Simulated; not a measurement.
**GeH₃O (doublet): one geometry, many settings at a displaced geometry (v2)**

Aim: run GeH₃O (doublet) at one geometry under a spread of methods and options, and see what each costs and gives.

Method: the settings change from run to run; program: unnamed code, Gaussian basis.

16 further runs of the same task are left out: 1 for a known fault of the program, 3 that didn't finish, 12 set aside as unsound or not needed.

### 1 The geometry

The geometry is a PBE0/def2-TZVP stationary point (not a proven minimum) with its atoms shifted at random (size 0.100 Å). No spin-orbit coupling is included. The filled d shell of Ge may be among the frozen orbitals whatever the setting's name suggests; the logs give the count.

5 atoms, charge 0, spin multiplicity 2.

Atoms are counted from 1 here; the program's logs count them from 0.

Bond lengths: Ge1–O2 1.793 Å, Ge1–H3 1.452 Å, Ge1–H4 1.482 Å, Ge1–H5 1.644 Å. Angles: O2–Ge1–H3 108.5°, O2–Ge1–H4 108.3°, O2–Ge1–H5 102.8°, H3–Ge1–H4 112.9°, H3–Ge1–H5 113.6°, H4–Ge1–H5 110.1°.

Geometry (Å):

```xyz
5
GeH3O
Ge    0.0326    0.0008    0.2969
O    -0.1495    0.0091   -1.4863
H     1.4490   -0.0232    0.6159
H    -0.6607    1.1916    0.8415
H    -0.7635   -1.3680    0.7386
```

### 2 MP2 on ROHF/cc-pVDZ

Input file in.yaml:

```yaml
crystal:
  periodic: [false, false, false]
  atoms:
    - {symbol: Ge, position_ang: [0.032591, 0.000758, 0.296907]}
    - {symbol: O, position_ang: [-0.149527, 0.009130, -1.486347]}
    - {symbol: H, position_ang: [1.448981, -0.023178, 0.615879]}
    - {symbol: H, position_ang: [-0.660680, 1.191613, 0.841458]}
    - {symbol: H, position_ang: [-0.763547, -1.367974, 0.738575]}
basis:
  gaussian: {orbitals: cc-pVDZ}
magnetization: {spin_polarized: false, initial_magnetization: 1}
correlation: {method: mp2, electrons: outside_noble_gas}
```

The run is started by

```sh
> dft run in.yaml --threads 1 --pin off --events-out ev --progress --plain --max-ram 2393MiB
```

The log of the run:

```text
Functional definition: HF
  name "HF"
  cite "Fock, Z. Phys. 61, 126 (1930) doi:10.1007/BF01340294"
  parent pbe
  exchange = exact_x
  correlation = 0
584 factors; integrals over basis functions are off by at most 1.0e-3 eV
mean field evaluation 1: about -58547.6256 eV, gradient 4.1e1 eV
mean field evaluation 2: about -58547.6293 eV, gradient 4.1e1 eV
mean field evaluation 4: about -58554.9520 eV, gradient 1.1e1 eV
mean field evaluation 8: about -58555.8737 eV, gradient 4.2e-1 eV
mean field evaluation 16: about -58555.8766 eV, gradient 6.5e-6 eV
mean field evaluation 32: about -58555.8752 eV, gradient 2.3e-2 eV
mean field evaluation 64: about -58555.8530 eV, gradient 1.4e-1 eV
mean field evaluation 96: about -58555.8766 eV, gradient 1.3e-4 eV
mean field -58555.87663447 eV, -2151.8887757182 hartree, gradient 1.6e-6 eV, S^2 0.750000; 6 other end points of the search recorded, 0 dependent functions left out
mean field evaluation 128: about -58555.9663 eV, gradient 2.1e0 eV
15 core orbitals not correlated: weight in the atoms' cores, before any rotation towards them, 0.991 or more for the frozen orbitals, at most 0.008 for the correlated occupied ones
reference -58555.87663447 eV, -2151.8887757182 hartree; 7, 6 occupied and 34, 35 virtual orbitals, 584 factors
second order -6.58601922 eV of doubles, -0.07315633 eV of singles
Total energy: -58562.53581002 eV, -2152.1334959056 hartree
```

It took 2.8 s on 1 thread of Intel Xeon 6975P-C, shared host.

### 3 MP2 on UHF/6-31G*

Changes to in.yaml since step 2:

```diff
@@ -9,4 +9,4 @@
 basis:
-  gaussian: {orbitals: cc-pVDZ}
-magnetization: {spin_polarized: false, initial_magnetization: 1}
+  gaussian: {orbitals: "6-31G*"}
+magnetization: {spin_polarized: true, initial_magnetization: 1}
 correlation: {method: mp2, electrons: outside_noble_gas}
```

Launched as before.

The log of the run:

```text
Functional definition: HF
  name "HF"
  cite "Fock, Z. Phys. 61, 126 (1930) doi:10.1007/BF01340294"
  parent pbe
  exchange = exact_x
  correlation = 0
531 factors; integrals over basis functions are off by at most 5.7e-4 eV
mean field evaluation 1: about -58541.1793 eV, gradient 3.0e1 eV
mean field evaluation 2: about -58541.1810 eV, gradient 3.0e1 eV
mean field evaluation 4: about -58547.9715 eV, gradient 6.9e0 eV
mean field evaluation 8: about -58548.7427 eV, gradient 3.1e-1 eV
mean field evaluation 16: about -58548.7476 eV, gradient 5.5e-3 eV
mean field evaluation 32: about -58548.7339 eV, gradient 7.5e-2 eV
mean field evaluation 64: about -58541.1677 eV, gradient 3.0e1 eV
mean field -58548.74761649 eV, -2151.6267891395 hartree, gradient 2.7e-6 eV, S^2 0.757893; 5 other end points of the search recorded, 0 dependent functions left out
15 core orbitals not correlated: weight in the atoms' cores, before any rotation towards them, 0.990 or more for the frozen orbitals, at most 0.009 for the correlated occupied ones
reference -58548.74761649 eV, -2151.6267891395 hartree; 7, 6 occupied and 34, 35 virtual orbitals, 531 factors
second order -5.87059460 eV of doubles, -0.00000000 eV of singles
Total energy: -58554.61821108 eV, -2151.8425295116 hartree
```

Run time: 1.8 s. Hardware: 1 thread of Intel Xeon 6975P-C, shared host.

From the report: ⟨S²⟩ of the determinant 0.758 (pure doublet: 0.75).

### 4 NEVPT2(9,5)/6-31G

Changes to in.yaml since step 3:

```diff
@@ -9,4 +9,5 @@
 basis:
-  gaussian: {orbitals: "6-31G*"}
-magnetization: {spin_polarized: true, initial_magnetization: 1}
-correlation: {method: mp2, electrons: outside_noble_gas}
+  gaussian: {orbitals: 6-31G}
+magnetization: {spin_polarized: false, initial_magnetization: 1}
+correlation: {method: sc_nevpt2, electrons: valence, active_space: {window: {electrons: 9, orbitals: 5}}}
+accuracy: high
```

Same command.

The log of the run:

```text
Functional definition: HF
  name "HF"
  cite "Fock, Z. Phys. 61, 126 (1930) doi:10.1007/BF01340294"
  parent pbe
  exchange = exact_x
  correlation = 0
826 factors; integrals over basis functions are off by at most 4.8e-9 eV
mean field evaluation 1: about -58537.3771 eV, gradient 4.3e1 eV
mean field evaluation 2: about -58537.4343 eV, gradient 4.3e1 eV
mean field evaluation 4: about -58545.4757 eV, gradient 1.1e1 eV
mean field evaluation 8: about -58546.4579 eV, gradient 1.7e0 eV
mean field evaluation 16: about -58546.4945 eV, gradient 4.7e-4 eV
mean field evaluation 32: about -58546.4944 eV, gradient 1.0e-1 eV
mean field evaluation 64: about -58545.2753 eV, gradient 9.5e0 eV
mean field evaluation 96: about -58546.4934 eV, gradient 7.1e-2 eV
mean field -58546.49445138 eV, -2151.5439868488 hartree, gradient 2.2e-8 eV, S^2 0.750000; 6 other end points of the search recorded, 0 dependent functions left out
reference -58546.49445138 eV, -2151.5439868488 hartree; 22, 21 occupied and 22, 23 virtual orbitals, 826 factors
state -58546.49445138 eV, -2151.5439868488 hartree
state -58546.49445138 eV, -2151.5439868488 hartree; corrected -58554.32299892 eV, -2151.8316806647 hartree
WARN: 4 active orbitals are nearly empty or full. The corrections depend on them more than the energy does, and are more stable in an active space without them
Total energy: -58554.32299892 eV, -2151.8316806647 hartree
```

Run time: 3.1 s. Hardware: 1 thread of Intel Xeon 6975P-C, shared host.

From the report: 5 determinants; active occupations 2.00, 2.00, 2.00, 2.00, 1.00. The report marks this result as in doubt.

### 5 CASSCF(3,2)/cc-pVDZ

Changes to in.yaml since step 4:

```diff
@@ -9,5 +9,5 @@
 basis:
-  gaussian: {orbitals: 6-31G}
+  gaussian: {orbitals: cc-pVDZ}
 magnetization: {spin_polarized: false, initial_magnetization: 1}
-correlation: {method: sc_nevpt2, electrons: valence, active_space: {window: {electrons: 9, orbitals: 5}}}
-accuracy: high
+correlation: {active_space: {window: {electrons: 3, orbitals: 2}}}
+scf: {lower_state_search: light}
```

Same command.

The log of the run:

```text
Functional definition: HF
  name "HF"
  cite "Fock, Z. Phys. 61, 126 (1930) doi:10.1007/BF01340294"
  parent pbe
  exchange = exact_x
  correlation = 0
584 factors; integrals over basis functions are off by at most 1.0e-3 eV
mean field evaluation 1: about -58547.6256 eV, gradient 4.1e1 eV
mean field evaluation 2: about -58547.6293 eV, gradient 4.1e1 eV
mean field evaluation 4: about -58554.9520 eV, gradient 1.1e1 eV
mean field evaluation 8: about -58555.8737 eV, gradient 4.2e-1 eV
mean field evaluation 16: about -58555.8766 eV, gradient 6.5e-6 eV
mean field evaluation 32: about -58555.8752 eV, gradient 2.3e-2 eV
mean field evaluation 64: about -58555.8530 eV, gradient 1.4e-1 eV
mean field evaluation 96: about -58555.8766 eV, gradient 1.3e-4 eV
mean field -58555.87663447 eV, -2151.8887757182 hartree, gradient 1.6e-6 eV, S^2 0.750000; 6 other end points of the search recorded, 0 dependent functions left out
reference -58555.87663447 eV, -2151.8887757182 hartree; 22, 21 occupied and 34, 35 virtual orbitals, 584 factors
state -58555.87663447 eV, -2151.8887757182 hartree
Total energy: -58555.87663447 eV, -2151.8887757182 hartree
```

Wall time 5.5 s (1 thread of Intel Xeon 6975P-C, shared host).

From the report: 2 determinants; active occupations 2.00, 1.00. With so small a space the active step adds no correlation: the energy is the mean field's.

### 6 The runs in one table

Where basis and cores are those of an earlier UCCSDT(Q)/cc-pVDZ run (-58563.6682 eV), and the state is the same kind, the miss against it is given. † marks a result that the program doubts.

```
              level         correlated  functions  energy (eV)  from UCCSDT(Q) (meV)   time
MP2 on ROHF/cc-pVDZ  outside noble gas         56  -58562.5358                1132.3  2.8 s
  MP2 on UHF/6-31G*  outside noble gas         56  -58554.6182                        1.8 s
NEVPT2(9,5)/6-31G †            valence         44  -58554.3230                        3.1 s
CASSCF(3,2)/cc-pVDZ                            56  -58555.8766                7791.5  5.5 s
```

### 7 What came out

| quantity | value |
| --- | --- |
| runs | 4 |
| quickest | MP2 on UHF/6-31G*, 1.8 s |
| slowest | CASSCF(3,2)/cc-pVDZ, 5.5 s |

What this shows: Total energies in different bases, with other cores or another treatment of relativity can't be set against each other. CASSCF(3,2)/cc-pVDZ took 3 times as long as MP2 on UHF/6-31G*; the jobs differ in more than the method. Hartree-Fock, CASSCF and CASCI lack dynamic correlation by design.
